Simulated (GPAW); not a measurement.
## Al3Pd: relaxation of cell and atoms with PBEsol

The system is Al3Pd.

```
CELL_PARAMETERS angstrom
3.94691 0.00000 0.00000
0.00000 3.94691 0.00000
0.00000 0.00000 3.94691
ATOMIC_POSITIONS crystal
Pd 0.00000 0.00000 0.00000
Al 0.50000 0.50000 0.00000
Al 0.50000 0.00000 0.50000
Al 0.00000 0.50000 0.50000
```

The cell comes from a database or a generator and needn't be the stable form of this composition.

| Item | Value |
| --- | --- |
| Program | GPAW 26.7.0 |
| Task | relaxation of cell and atoms |
| Functional | PBEsol |
| Potentials or basis | PAW data sets generated in the run's folder for this functional |
| Cutoff | 600 eV |
| Basis | pw |
| k mesh | 7 × 7 × 7 |
| Occupations | fermi-dirac, width 0.05 eV |
| Spin | no spin polarisation |
| Maxiter | 150 |
| Optimizer | BFGS |
| Fmax | 0.02 eV/Å |
| Max steps | 60 |
| Convergence | density=1e-05 forces=0.0001 |

The relaxed volume is 15.17 Å³/atom. The relaxed cell is a = 3.929 Å, b = 3.929 Å, c = 3.929 Å, α = 90.00°, β = 90.00°, γ = 90.00° and the space group after relaxing (to 0.05 Å) is Pm-3m (No. 221). The energy gained by relaxing is 1.0 meV/atom and the ionic steps are 3. The pressure after relaxing is 0.0 GPa and the band gap on the k mesh is none (metal or under the smearing width).

The path:
| step | energy change (eV) | largest force (eV/Å) | pressure (GPa) | volume (Å³) |
| --- | --- | --- | --- | --- |
| 1 | 0.0000 | 0.0000 | -1.50 | 61.49 |
| 2 | -0.0008 | 0.0000 | -1.33 | 61.39 |
| 3 | -0.0039 | 0.0000 | 0.02 | 60.67 |

Final structure:
```
Pd Al
1.0
     3.92930    0.00000    0.00000
     0.00000    3.92930    0.00000
     0.00000    0.00000    3.92930
Pd Al
1 3
Direct
  0.00000 0.00000 0.00000
  0.50000 0.50000 0.00000
  0.50000 0.00000 0.50000
  0.00000 0.50000 0.50000
```

Levels at points of the mesh, in eV from the Fermi level:
```csv
k point,band 10,band 11,band 12,band 13,band 14,band 15
"(0.00, 0.00, 0.00)",-2.38,-2.38,-2.38,-0.01,1.82,1.82
```

It took 64 s on 1 thread of Intel(R) Xeon(R) Platinum 8259CL CPU @ 2.50GHz (Skylake/Cascade Lake) (shared host), peak memory 0.2 GiB.

Caveat: the real-space grid changes only in steps as the cell moves.
